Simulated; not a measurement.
# Ca2CuO3: magnetic states

Aim: for Ca2CuO3, compare magnetic states; the runs are relaxing cell and atoms and single point.

Method: DFT r2SCAN, scalar-relativistic, plane waves, PAW, and further levels as typed in the inputs.

### 1 The structure to begin with

It takes space group Immm (No. 71, orthorhombic). The conventional cell has a = 3.262 Å, b = 3.758 Å, c = 12.288 Å, α = 90.00°, β = 90.00°, γ = 90.00°. Ca (site symmetry mm2) is surrounded by 7 O at 2.33 to 2.49 Å. Around Cu (site symmetry mmm) lie 4 O at 1.88 to 1.97 Å. Around O (site symmetry mm2) lie 1 Cu at 1.97 Å and 5 Ca at 2.33 to 2.49 Å. Around O (site symmetry mmm) lie 2 Cu at 1.88 Å and 4 Ca at 2.46 Å.

Structure file:

```
CELL_PARAMETERS angstrom
3.26200 0.00000 0.00000
0.00000 7.51600 0.00000
1.63100 1.87900 6.14400
ATOMIC_POSITIONS crystal
Ca 0.65000 0.07500 0.70000
Ca 0.65000 0.57500 0.70000
Ca 0.35000 0.42500 0.30000
Ca 0.35000 0.92500 0.30000
Cu 0.00000 0.25000 0.00000
Cu 0.00000 0.75000 0.00000
O 0.84000 0.17000 0.32000
O 0.84000 0.67000 0.32000
O 0.16000 0.33000 0.68000
O 0.16000 0.83000 0.68000
O 0.00000 0.00000 0.00000
O 0.00000 0.50000 0.00000
```

The structure rests on an entry of the Crystallography Open Database; cell or positions may have been set otherwise for this series.

### 2 Relaxing cell and atoms: Ca2CuO3, moments +−

The input, input.yaml:

```yaml
crystal:
  lattice:
    - [3.262, 0.0, 0.0]
    - [0.0, 7.516, 0.0]
    - [1.631, 1.879, 6.144]
  atoms:
    - { symbol: Ca, position: [0.65, 0.075, 0.7] }
    - { symbol: Ca, position: [0.65, 0.575, 0.7] }
    - { symbol: Ca, position: [0.35, 0.425, 0.3] }
    - { symbol: Ca, position: [0.35, 0.925, 0.3] }
    - { symbol: Cu, position: [0.0, 0.25, 0.0], spin: 1.0 }
    - { symbol: Cu, position: [0.0, 0.75, 0.0], spin: -1.0 }
    - { symbol: O, position: [0.84, 0.17, 0.32] }
    - { symbol: O, position: [0.84, 0.67, 0.32] }
    - { symbol: O, position: [0.16, 0.33, 0.68] }
    - { symbol: O, position: [0.16, 0.83, 0.68] }
    - { symbol: O, position: [0.0, 0.0, 0.0] }
    - { symbol: O, position: [0.0, 0.5, 0.0] }
magnetization:
  spin_polarized: true
scf:
  occupations: { method: gaussian, width: 0.02 }
output:
  forces: true
  stress: true
  populations: true
  write_density: true
  write_potential: true
  elf: true
  volumetric_format: npy
hamiltonian:
  xc: r2scan
relax:
  f_tol: 0.01
  cell: { stress_tol: 0.05 }
kpoints:
  mp_grid: { grid: [8, 4, 4] }
```

Run with:

```sh
> dft run input.yaml --threads 8 --pin off --max-ram 16384MiB --backend cpu --events-out ev --progress --plain --runs-dir out
```

The program printed:

```text
Warning: crystal.symmetry: narrowed to the stabiliser of the k-point mesh — unitary ops 4 → 2; excluded 2 operations that carry a point of the 8×4×4 mesh (shift [0, 0, 0]) off the mesh (the run samples exactly the mesh kpoints.mp_grid names, as under crystal.symmetry.detect: false, and its converged state has the mesh's symmetry, not the crystal's; ε∞, the Born charges and the force constants of a linear response (`dielectric:` by the response, `phonons.method: dfpt`) are averaged over those of the crystal's operations that the state keeps within a tolerance, where `mesh_tensors`, `unaveraged_element` or `gamma_mean_max_change_ev_ang2` stands beside them; a row that `dielectric.field_direction` solves alone is averaged likewise, with nothing beside; a Γ-centred mesh of equal divisions is mapped onto itself by every operation and keeps the whole group, as does a half-shifted one under kpoints.further_shifts: images)
Warning: RAYON_NUM_THREADS=8 ignored (pool sized by the plan → 8); use --threads N
Engine: dft, aarch64-unknown-linux-gnu
Pseudopotentials: kind: paw
Pseudopotential: Ca, paw, valence charge 10, recommended cutoff 500 eV (meta_gga), Ca.paw
Pseudopotential: Cu, paw, valence charge 19, recommended cutoff 500 eV (meta_gga), Cu.paw
Pseudopotential: O, paw, valence charge 6, recommended cutoff 500 eV (meta_gga), O.paw
Functional definition: r2SCAN
  parameter k0 = 0.174
  parameter k1 = 0.065
  parameter a1 = 4.9479
  exchange = r2scan_x(k0 = k0, k1 = k1, a1 = a1)
  correlation = r2scan_c
Crystal: 12 atoms, lattice volume = 150.634 Å³
Basis set: ecut = 500 eV, 3807 PW (Γ), exchange–correlation on 96×240×200 points (64 copies of the dense FFT grid, shifted against one another)
Bands: 70, of which v1, the nominal top of the filled ones, is band 57 counted from 1 (56 counted from 0)
Symmetry: 2 space group operations
k-points: 68 of 128
Non-local potential: Ca, projectors of the file, l = 0: 3, l = 1: 2, l = 2: 2
Non-local potential: Cu, projectors of the file, l = 0: 3, l = 1: 2, l = 2: 3, l = 3: 1
Non-local potential: O, projectors of the file, l = 0: 2, l = 1: 2, l = 2: 1
PAW form: soft (Blöchl's): semilocal exchange-correlation on the pseudo side does not see the compensation charge
PAW frozen core: Ca, regenerated for the run's functional (the file was generated under x = pbe(κ = 0.804, μ = 0.2195149727645171), c = pbe(β = 0.06672455060314922))
PAW frozen core: Cu, regenerated for the run's functional (the file was generated under x = pbe(κ = 0.804, μ = 0.2195149727645171), c = pbe(β = 0.06672455060314922))
PAW frozen core: O, regenerated for the run's functional (the file was generated under x = pbe(κ = 0.804, μ = 0.2195149727645171), c = pbe(β = 0.06672455060314922))
PAW one-centre angular grid: Ca, 302 points (default); XC on 160 Gauss nodes
PAW one-centre angular grid: Cu, 590 points (default); XC on 160 Gauss nodes
PAW one-centre angular grid: O, 302 points (default); XC on 160 Gauss nodes
Initial density: superposition of atomic densities (chi_scale 0.1, normalization cell, long waves kept (reshape's long-wave potential 0.05 eV rms))
Starting moments: Σ|m| = 2 μB on 2 of 12 sites
Initial wavefunctions: pseudopotential atomic-orbital guess
Functional: x = r2scan, c = r2scan; τ floored in thin density (d = 2e-4 eV/Å³)
SCF iter   1: F=—  HF=-23976.902045 eV  |F-HF|=—  |Δ(HF+E_count)|=         —  Δρ=5.88e-2 (↑5.88e-2 ↓5.88e-2)  dr2=2.18e1  dr2_τ=1.05e-1  dr2_m=5.57e-1  M=0.000 μB ∫|m|=1.500 μB  β_m=0.30  ethr=3.10e-3  ⟨swp⟩=8.9  Hψ=21982  notcnv=0  defer=64
preconditioner: auto → Resta (q_TF=auto, 2.604 Å⁻¹)  ε∞=5.0  [insulator: Δε(μ)=0.063 eV  Ē_g=14.355 eV  σ=0.020 eV  W_gap=0.54  n_scr=48 (ndim 8)  ℏωp=28.7 eV  f_vac=0.000  D(μ)=3.69/eV (n_scr^D=20)  ε∞_Penn≈5.0]
spin=Collinear: Resta preconditioning applied to the charge; magnetization (m = ρ↑ − ρ↓) channel mixes plain (no charge-response kernel on spin).
SCF iter   2: F=—  HF=-23974.946870 eV  |F-HF|=—  |Δ(HF+E_count)|=    1.96e0  Δρ=3.13e-2 (↑3.13e-2 ↓3.13e-2)  dr2=4.20e0  dr2_τ=3.83e-2  dr2_m=5.78e-1  M=0.000 μB ∫|m|=1.353 μB  β_m=0.30  ethr=3.10e-3  ⟨swp⟩=3.3  Hψ=9809  notcnv=0  defer=469  κ⁻¹=1.0e0(r=1)
SCF iter   3: F=—  HF=-23974.270576 eV  |F-HF|=—  |Δ(HF+E_count)|=   6.76e-1  Δρ=2.01e-2 (↑2.01e-2 ↓2.01e-2)  dr2=2.46e0  dr2_τ=1.47e-2  dr2_m=1.86e-1  M=0.000 μB ∫|m|=1.495 μB  β_m=0.30  ethr=3.10e-3  ⟨swp⟩=2.9  Hψ=7210  notcnv=0  defer=461  κ⁻¹=9.9e-2(r=2)
SCF iter   4: F=—  HF=-23974.030194 eV  |F-HF|=—  |Δ(HF+E_count)|=   2.40e-1  Δρ=1.25e-2 (↑1.25e-2 ↓1.25e-2)  dr2=5.46e-1  dr2_τ=5.98e-3  dr2_m=1.28e-1  M=0.000 μB ∫|m|=1.492 μB  β_m=0.30  ethr=2.16e-3  ⟨swp⟩=4.4  Hψ=8243  notcnv=0  defer=461  κ⁻¹=1.3e-2(r=3)
SCF iter   5: F=—  HF=-23974.008960 eV  |F-HF|=—  |Δ(HF+E_count)|=   2.12e-2  Δρ=1.04e-2 (↑1.04e-2 ↓1.04e-2)  dr2=1.10e-1  dr2_τ=3.58e-3  dr2_m=1.11e-1  M=0.000 μB ∫|m|=1.460 μB  β_m=0.30  ethr=4.79e-4  ⟨swp⟩=3.7  Hψ=9637  notcnv=0  defer=477  κ⁻¹=2.3e-4(r=4)
SCF iter   6: F=—  HF=-23974.048052 eV  |F-HF|=—  |Δ(HF+E_count)|=   3.91e-2  Δρ=5.94e-3 (↑5.94e-3 ↓5.94e-3)  dr2=1.42e-2  dr2_τ=7.27e-4  dr2_m=4.66e-2  M=0.000 μB ∫|m|=1.496 μB  β_m=1.00  ethr=9.62e-5  ⟨swp⟩=3.4  Hψ=8111  notcnv=0  defer=477  κ⁻¹=4.4e-5(r=5)
SCF iter   7: F=—  HF=-23974.050970 eV  |F-HF|=—  |Δ(HF+E_count)|=   2.92e-3  Δρ=1.11e-3 (↑1.11e-3 ↓1.11e-3)  dr2=3.81e-3  dr2_τ=1.02e-4  dr2_m=8.03e-4  M=0.000 μB ∫|m|=1.556 μB  β_m=0.30  ethr=1.25e-5  ⟨swp⟩=3.1  Hψ=8883  notcnv=0  defer=477  κ⁻¹=3.2e-5(r=6)
SCF iter   8: F=—  HF=-23974.060731 eV  |F-HF|=—  |Δ(HF+E_count)|=   9.76e-3  Δρ=8.24e-4 (↑8.24e-4 ↓8.24e-4)  dr2=6.69e-4  dr2_τ=3.40e-5  dr2_m=6.74e-4  M=0.000 μB ∫|m|=1.569 μB  β_m=1.00  ethr=3.35e-6  ⟨swp⟩=2.0  Hψ=9003  notcnv=0  defer=477  κ⁻¹=4.6e-6(r=7)
SCF iter   9: F=—  HF=-23974.067077 eV  |F-HF|=—  |Δ(HF+E_count)|=   6.35e-3  Δρ=6.61e-4 (↑6.61e-4 ↓6.61e-4)  dr2=1.25e-3  dr2_τ=9.08e-6  dr2_m=1.88e-4  M=0.000 μB ∫|m|=1.593 μB  β_m=1.00  ethr=5.87e-7  ⟨swp⟩=2.0  Hψ=8506  notcnv=0  defer=477  κ⁻¹=2.4e-7(r=8)
SCF iter  10: F=—  HF=-23974.069928 eV  |F-HF|=—  |Δ(HF+E_count)|=   2.85e-3  Δρ=2.70e-4 (↑2.70e-4 ↓2.70e-4)  dr2=2.68e-4  dr2_τ=2.91e-6  dr2_m=2.57e-5  M=0.000 μB ∫|m|=1.601 μB  β_m=1.00  ethr=5.87e-7  ⟨swp⟩=2.0  Hψ=8267  notcnv=0  defer=477  κ⁻¹=4.6e-7(r=8)
SCF iter  11: F=—  HF=-23974.071286 eV  |F-HF|=—  |Δ(HF+E_count)|=   1.36e-3  Δρ=1.09e-4 (↑1.09e-4 ↓1.09e-4)  dr2=1.29e-5  dr2_τ=8.00e-7  dr2_m=9.58e-6  M=0.000 μB ∫|m|=1.606 μB  β_m=0.30  ethr=2.35e-7  ⟨swp⟩=2.0  Hψ=8233  notcnv=0  defer=477
Mixer restart at iter 11: flushing history
spin-set hold released at iteration 11 (site moments contracting): the magnetisation degrees of freedom join the quasi-Newton model from the next iteration; the mixer history was flushed
SCF iter  12: F=—  HF=-23974.071939 eV  |F-HF|=—  |Δ(HF+E_count)|=   6.54e-4  Δρ=1.16e-4 (↑1.16e-4 ↓1.16e-4)  dr2=3.78e-6  dr2_τ=4.13e-7  dr2_m=1.68e-5  M=0.000 μB ∫|m|=1.609 μB  β_m=0.30  ethr=1.14e-8  ⟨swp⟩=2.0  Hψ=8349  notcnv=0  defer=477  κ⁻¹=1.0e0(r=1)
SCF iter  13: F=—  HF=-23974.072220 eV  |F-HF|=—  |Δ(HF+E_count)|=   2.81e-4  Δρ=1.24e-4 (↑1.24e-4 ↓1.24e-4)  dr2=3.52e-6  dr2_τ=4.10e-7  dr2_m=1.95e-5  M=0.000 μB ∫|m|=1.610 μB  β_m=0.30  ethr=3.32e-9  ⟨swp⟩=2.0  Hψ=8179  notcnv=0  defer=477  κ⁻¹=1.4e-2(r=2)
SCF iter  14: F=—  HF=-23974.071807 eV  |F-HF|=—  |Δ(HF+E_count)|=   4.13e-4  Δρ=1.23e-4 (↑1.23e-4 ↓1.23e-4)  dr2=4.12e-6  dr2_τ=4.61e-7  dr2_m=1.86e-5  M=0.000 μB ∫|m|=1.608 μB  β_m=0.30  ethr=3.09e-9  ⟨swp⟩=2.0  Hψ=8175  notcnv=0  defer=477  κ⁻¹=5.1e-3(r=3)
SCF iter  15: F=—  HF=-23974.072872 eV  |F-HF|=—  |Δ(HF+E_count)|=   1.07e-3  Δρ=3.59e-5 (↑3.59e-5 ↓3.59e-5)  dr2=5.61e-7  dr2_τ=5.87e-8  dr2_m=1.51e-6  M=0.000 μB ∫|m|=1.620 μB  β_m=0.30  ethr=3.09e-9  ⟨swp⟩=3.0  Hψ=10472  notcnv=0  defer=477  κ⁻¹=2.6e-4(r=4)
SCF iter  16: F=—  HF=-23974.072998 eV  |F-HF|=—  |Δ(HF+E_count)|=   1.26e-4  Δρ=1.67e-5 (↑1.67e-5 ↓1.67e-5)  dr2=1.75e-7  dr2_τ=1.34e-8  dr2_m=3.02e-7  M=0.000 μB ∫|m|=1.624 μB  β_m=0.30  ethr=4.92e-10  ⟨swp⟩=3.0  Hψ=10153  notcnv=0  defer=477  κ⁻¹=2.0e-4(r=5)
SCF iter  17: F=—  HF=-23974.073027 eV  |F-HF|=—  |Δ(HF+E_count)|=   2.83e-5  Δρ=6.39e-6 (↑6.39e-6 ↓6.39e-6)  dr2=7.20e-8  dr2_τ=9.88e-10  dr2_m=2.30e-8  M=0.000 μB ∫|m|=1.627 μB  β_m=0.30  ethr=8.77e-11  ⟨swp⟩=9.0  Hψ=35287  notcnv=0  κ⁻¹=1.8e-4(r=6)
SCF iter  18: F=—  HF=-23974.073026 eV  |F-HF|=—  |Δ(HF+E_count)|=   5.17e-7  Δρ=3.93e-6 (↑3.93e-6 ↓3.93e-6)  dr2=4.25e-8  dr2_τ=2.56e-10  dr2_m=7.93e-9  M=0.000 μB ∫|m|=1.627 μB  β_m=0.30  ethr=6.31e-11  ⟨swp⟩=7.0  Hψ=25562  notcnv=0  κ⁻¹=1.2e-4(r=7)
SCF iter  19: F=—  HF=-23974.073027 eV  |F-HF|=—  |Δ(HF+E_count)|=   5.79e-7  Δρ=1.97e-6 (↑1.97e-6 ↓1.97e-6)  dr2=1.22e-8  dr2_τ=6.15e-11  dr2_m=2.28e-9  M=0.000 μB ∫|m|=1.627 μB  β_m=0.30  ethr=3.73e-11  ⟨swp⟩=7.1  Hψ=25641  notcnv=0  κ⁻¹=1.7e-5(r=8)
SCF iter  20: F=-23974.073027 eV  HF=-23974.073027 eV  |F-HF|=1.56e-9  |Δ(HF+E_count)|=   1.29e-7  Δρ=8.85e-7 (↑8.85e-7 ↓8.85e-7)  dr2=1.70e-9  dr2_τ=7.17e-12  dr2_m=9.32e-11  M=0.000 μB ∫|m|=1.627 μB  ethr=1.07e-11  ⟨swp⟩=7.0  Hψ=25444  notcnv=0
SCF 1 converged in 20 iterations: F = -23974.073027 eV  dr2 = 1.70e-9
relax step   1: F+E_penalty+E_count = -23974.07302669 eV  Δ(F+E_penalty+E_count) = +0.000e0 eV  max|allowed force component| = 5.422e-2 eV/Å  Δτ_max = 0.0000 Å  P = -1.437 GPa  Ω = 150.634 Å³  (20 SCF iters, dr2 threshold 1.00e-7 eV, accepted)
[... 18 lines left out ...]
relax step   2: F+E_penalty+E_count = -23974.08458904 eV  Δ(F+E_penalty+E_count) = -1.156e-2 eV  max|allowed force component| = 1.454e-1 eV/Å  Δτ_max = 0.0125 Å  P = +0.185 GPa  Ω = 148.404 Å³  energy of the carried Pulay correction = +1.090e-3 eV  (9 SCF iters, dr2 threshold 1.20e-6 eV, accepted)
[... 41 lines left out ...]
relax step   5: F+E_penalty+E_count = -23974.09194364 eV  Δ(F+E_penalty+E_count) = -1.818e-4 eV  max|allowed force component| = 2.605e-2 eV/Å  Δτ_max = 0.0023 Å  P = -0.042 GPa  Ω = 148.865 Å³  energy of the carried Pulay correction = +8.633e-4 eV  (7 SCF iters, dr2 threshold 2.63e-7 eV, accepted)
[... 26 lines left out ...]
relax step   7: F+E_penalty+E_count = -23974.09116891 eV  Δ(F+E_penalty+E_count) = +9.194e-4 eV  max|allowed force component| = 4.353e-4 eV/Å  Δτ_max = 0.0000 Å  P = +0.003 GPa  Ω = 148.846 Å³  stress off target by 1.07e-2 GPa  SCF on the basis re-selected at this cell (its energy is not comparable with the rows above)  (8 SCF iters)
[... 1 line left out ...]
SCF converged after 8 iterations
Stability not checked: this state was not tested for a lower state beside it, because the mixer in use, unlike msr1, does not test its closes by its own steps (another_mixer; see scf.mixing.algorithm and scf.lower_state_search)
Magnetization: 0.0000 μB (57.0000 up, 57.0000 down)
Absolute magnetization: 1.5796 μB (∫|ρ↑−ρ↓|, with the PAW one-centre terms)
Spin contamination: 0.5908 ħ² per cell (⟨S²⟩ above its minimum at these occupations)
Per-site moments (μB) at R_I (Å): [(0.0031079796951331844, 0.951701526099345), (-0.003107979695133188, 0.951701526099345), (0.003107979695133091, 0.9517015260993458), (-0.0031079796951330755, 0.9517015260993458), (0.47429345392590977, 0.7784773453644732), (-0.47429345392590977, 0.7784773453644732), (0.07252710072412288, 0.8032160211627266), (-0.0725271007241229, 0.8032160211627266), (0.07252710072412284, 0.8032160211627264), (-0.07252710072412287, 0.8032160211627264), (-2.084711718801875e-18, 0.7784773453644732), (-1.6044292408504262e-17, 0.7784773453644732)]
Free energy (F): -23974.091169 eV
Harris-Foulkes:  -23974.091169 eV  (|F-HF|=1.82e-11)
Internal energy: -23974.091169 eV  (E = F + TS)
E sigma→0 (E₀):  -23974.091169 eV
Fermi energy:    10.444191 eV
--- Per-component energies (eV) ---
  E_band       = -1425.003171
  E_kinetic    = 2773.693667
  E_local      = -15524.896920  (includes V_loc(G=0)·N_el)
  E_nonlocal   = 1320.131209
  E_hartree    = 6498.157752
  E_xc         = -1162.838269
  E_vxc        = -1669.323644  (∫ρ·V_xc dr)
  E_paw        = -7759.714536  (= ΣΔE_a)
  E_vpaw       = -1426.150217  (= ΣTr[D̂ρ^β])
  E_aug_tail   = 0.006616  (compensation charges beyond the density's cutoff)
  E_vtau       = 105.221388  (kinetic-family band-sum trace: ∫τ·v_τ [+ j·A + Jᵃ·Aᵃ] dr)
  E_ewald      = -10116.954165
  E_core_change = -1.676523  (= ΣΔE_core)
  E_smearing   = -0.000000  (= −TS)
  E_closure    = -0.000000  (closes the sum)
  Σ components = -23974.091169   (vs F -23974.091169, Δ=0.00e0)
--- Forces (eV/Å), atoms counted from 1 ---
  atom   1  Ca     0.00000294    -0.00005170     0.00043528
  atom   2  Ca     0.00000294    -0.00005170     0.00043528
  atom   3  Ca    -0.00000294     0.00005170    -0.00043528
  atom   4  Ca    -0.00000294     0.00005170    -0.00043528
  atom   5  Cu     0.00000000     0.00000000     0.00000000
  atom   6  Cu     0.00000000     0.00000000     0.00000000
  atom   7  O      0.00000297    -0.00005876     0.00021392
  atom   8  O      0.00000297    -0.00005876     0.00021392
  atom   9  O     -0.00000297     0.00005876    -0.00021392
  atom  10  O     -0.00000297     0.00005876    -0.00021392
  atom  11  O      0.00000000    -0.00000000     0.00000000
  atom  12  O     -0.00000000     0.00000000    -0.00000000
  max |Σ_I F_I| component: 2.71e-20 eV/Å
--- Stress (GPa, compression-positive) ---
       -0.001126       0.000050      -0.000010
        0.000050      -0.001748      -0.000167
       -0.000010      -0.000167       0.010729
  P = ⅓ Tr σ = 0.0026 GPa (0.026 kbar)
--- Band table (eV; the first three rows and the last of 136) ---
[... 4 lines left out ...]
--- Relaxed structure (6 steps of the walk, 6 accepted, 1 SCFs on fresh bases) ---
  F+E_penalty+E_count = -23974.09116891 eV   max|allowed force component| = 4.353e-4 eV/Å   (the final SCF, on the basis selected at the relaxed cell)
  cell:  # Å, volume = 148.8459 Å³
    - [3.2480312999989502, 3.132106654926092e-8, 1.5262795838999143e-6]
    - [7.216711716255212e-8, 7.548871225721858, 0.0001761352508526151]
    - [1.624018542799612, 1.8873618049251168, 6.070688222315923]
  atoms:
    - { symbol: Ca, position: [0.6495961661790212, 0.07477951534935218, 0.7008063652394203] }
    - { symbol: Ca, position: [0.6495961661790212, 0.5747795153493522, 0.7008063652394203] }
    - { symbol: Ca, position: [0.3504038338209788, 0.4252204846506479, 0.29919363476057953] }
    - { symbol: Ca, position: [0.3504038338209788, 0.9252204846506479, 0.29919363476057953] }
    - { symbol: Cu, position: [-4.235164736271502e-22, 0.25, 8.470329472543003e-22] }
    - { symbol: Cu, position: [-4.235164736271502e-22, 0.75, 8.470329472543003e-22] }
    - { symbol: O, position: [0.8396230127769653, 0.16977626841368285, 0.3207551839063476] }
    - { symbol: O, position: [0.8396230127769653, 0.6697762684136829, 0.3207551839063476] }
    - { symbol: O, position: [0.16037698722303467, 0.3302237315863173, 0.6792448160936525] }
    - { symbol: O, position: [0.16037698722303467, 0.8302237315863172, 0.6792448160936525] }
    - { symbol: O, position: [0.0, 0.0, 0.0] }
    - { symbol: O, position: [0.0, 0.5, 0.0] }
--- Löwdin populations: 12 sites ---
  site symbol       q [e]    m [muB]
     0     Ca      8.3273     0.0014
     1     Ca      8.3273    -0.0014
     2     Ca      8.3273     0.0014
     3     Ca      8.3273    -0.0014
     4     Cu     17.9843     0.4008
     5     Cu     17.9843    -0.4008
     6      O      7.2407     0.0916
     7      O      7.2407    -0.0916
     8      O      7.2407     0.0916
     9      O      7.2407    -0.0916
    10      O      7.1743     0.0000
    11      O      7.1743     0.0000
  spilling = 0.012377 (of n_electrons = 114.000000)
```

Run time: 2 min. Hardware: 8 threads of Arm Neoverse V1, shared host; peak memory 1.9 GiB.

The steps of the relaxation:

| step | energy from step 1 (eV/cell) | largest force component (eV/Å) | pressure (GPa) | volume (Å³) |
| --- | --- | --- | --- | --- |
| 1 | 0.0000 | 0.0542 | -1.44 | 150.63 |
| 2 | -0.0116 | 0.1454 | 0.19 | 148.40 |
| 3 | -0.0177 | 0.0111 | 0.27 | 148.47 |
| 4 | -0.0187 | 0.0153 | 0.07 | 148.79 |
| 5 | -0.0189 | 0.0260 | -0.04 | 148.86 |
| 6 | -0.0191 | 0.0004 | 0.00 | 148.85 |
| 7 | -0.0181 | 0.0004 | 0.00 | 148.85 |

Step 1 is the start. Step 7 repeats the geometry before it on a plane-wave basis chosen anew for that cell, so its energy need not be comparable with the rows above.

|  | before | after | change |
| --- | --- | --- | --- |
| a (Å) | 3.262 | 3.248 | -0.4 % |
| b (Å) | 7.516 | 7.549 | +0.4 % |
| c (Å) | 6.629 | 6.561 | -1.0 % |
| α (°) | 73.53 | 73.28 | -0.3 % |
| β (°) | 75.76 | 75.67 | -0.1 % |
| volume (Å³/atom) | 12.55 | 12.40 | -1.2 % |
| shortest distance (Å) | 1.879 | 1.887 | +0.4 % |
| space group (0.01 Å) | Immm | Immm | same |

Site by site:

```csv
atom,moment in the atom's sphere (μB),Löwdin electrons
Ca1,0.00,8.33
Ca2,0.00,8.33
Ca3,0.00,8.33
Ca4,0.00,8.33
Cu5,0.47,17.98
Cu6,-0.47,17.98
O7,0.07,7.24
O8,-0.07,7.24
O9,0.07,7.24
O10,-0.07,7.24
O11,0.00,7.17
O12,0.00,7.17
```

The Löwdin counts miss 1.41 of the 114 electrons, which the atomic orbitals do not span, so they are no charges.

Density in a lattice plane of the grid's cell (edges 7.55 and 6.56 Å, at 0.000 of the third edge), which holds Cu and O.

Values in e/Å³, 10 rows by 12 columns:
```
 1.67  0.94  0.39  2.99  1.38  0.39  1.67  0.94  0.39  2.99  1.38  0.39
 0.14  0.14  0.16  0.61  0.75  0.20  0.14  0.14  0.16  0.61  0.75  0.20
 0.13  0.16  0.16  0.97  2.81  0.64  0.13  0.16  0.16  0.97  2.81  0.64
 0.11  0.14  0.11  0.24  0.71  0.41  0.11  0.14  0.11  0.24  0.71  0.41
 0.07  0.10  0.10  0.07  0.10  0.10  0.07  0.10  0.10  0.07  0.10  0.10
 0.11  0.41  0.71  0.24  0.11  0.14  0.11  0.41  0.71  0.24  0.11  0.14
 0.13  0.64  2.81  0.97  0.16  0.16  0.13  0.64  2.81  0.97  0.16  0.16
 0.14  0.20  0.75  0.61  0.16  0.14  0.14  0.20  0.75  0.61  0.16  0.14
 1.67  0.39  1.38  2.99  0.39  0.94  1.67  0.39  1.38  2.99  0.39  0.94
 7.54  1.85  3.93 63.50  3.93  1.85  7.54  1.85  3.93 63.50  3.93  1.85
```
Columns run along the first of these edges and rows up along the second, over one cell in 12 and 10 even steps from the bottom left corner. Atoms in the plane (fractional): Cu at (0.25, 0.00), Cu at (0.75, 0.00), O at (0.00, 0.00), O at (0.50, 0.00).

ELF in the same plane.

Ten even steps from '0' (0.03) to '9' (0.92):
```
788313652168788313652168
897301111026897301111026
453101232101453101232101
000014788630000014788630
000015888872000015888872
001003899983001003899983
001001588874001001588874
000000145652000000145652
000000000000000000000000
025654100000025654100000
047888510010047888510010
038999830010038999830010
027888851000027888851000
003688741000003688741000
410123210135410123210135
862011110379862011110379
786125631388786125631388
158227972285158227972285
```
Columns run along the first of these edges and rows up along the second, over one cell in 24 and 18 even steps from the bottom left corner. Atoms in the plane (fractional): Cu at (0.25, 0.00), Cu at (0.75, 0.00), O at (0.00, 0.00), O at (0.50, 0.00).

Both are smooth fields of the valence electrons: close to the nuclei they are not physical.

Spin density (up less down) in a lattice plane of the grid's cell (edges 7.55 and 6.56 Å, at 0.000 of the third edge), which holds Cu and O.

Values in e/Å³, 10 rows by 12 columns:
```
-0.01  0.01 -0.01  0.18  0.01 -0.01  0.01 -0.01  0.01 -0.18 -0.01  0.01
 0.00  0.00  0.00  0.00  0.00  0.00  0.00  0.00  0.00  0.00  0.00  0.00
 0.00  0.00  0.00  0.00  0.02  0.00  0.00  0.00  0.00  0.00 -0.02  0.00
 0.00  0.00  0.00  0.00  0.01  0.00  0.00  0.00  0.00  0.00 -0.01  0.00
 0.00  0.00  0.00  0.00  0.00  0.00  0.00  0.00  0.00  0.00  0.00  0.00
 0.00  0.00  0.01  0.00  0.00  0.00  0.00  0.00 -0.01  0.00  0.00  0.00
 0.00  0.00  0.02  0.00  0.00  0.00  0.00  0.00 -0.02  0.00  0.00  0.00
 0.00  0.00  0.00  0.00  0.00  0.00  0.00  0.00  0.00  0.00  0.00  0.00
 0.01 -0.01  0.01  0.18 -0.01  0.01 -0.01  0.01 -0.01 -0.18  0.01 -0.01
 0.00 -0.01  0.33  2.12  0.33 -0.01  0.00  0.01 -0.33 -2.12 -0.33  0.01
```
Columns run along the first of these edges and rows up along the second, over one cell in 12 and 10 even steps from the bottom left corner. Atoms in the plane (fractional): Cu at (0.25, 0.00), Cu at (0.75, 0.00), O at (0.00, 0.00), O at (0.50, 0.00).

Maxima of ELF outside the ion cores: 0.85 in the shell around O, 0.6 Å from O; 0.85 beside O, off the lines to its neighbours, 0.7 Å from O.

(Continued in part 2 of 2.)
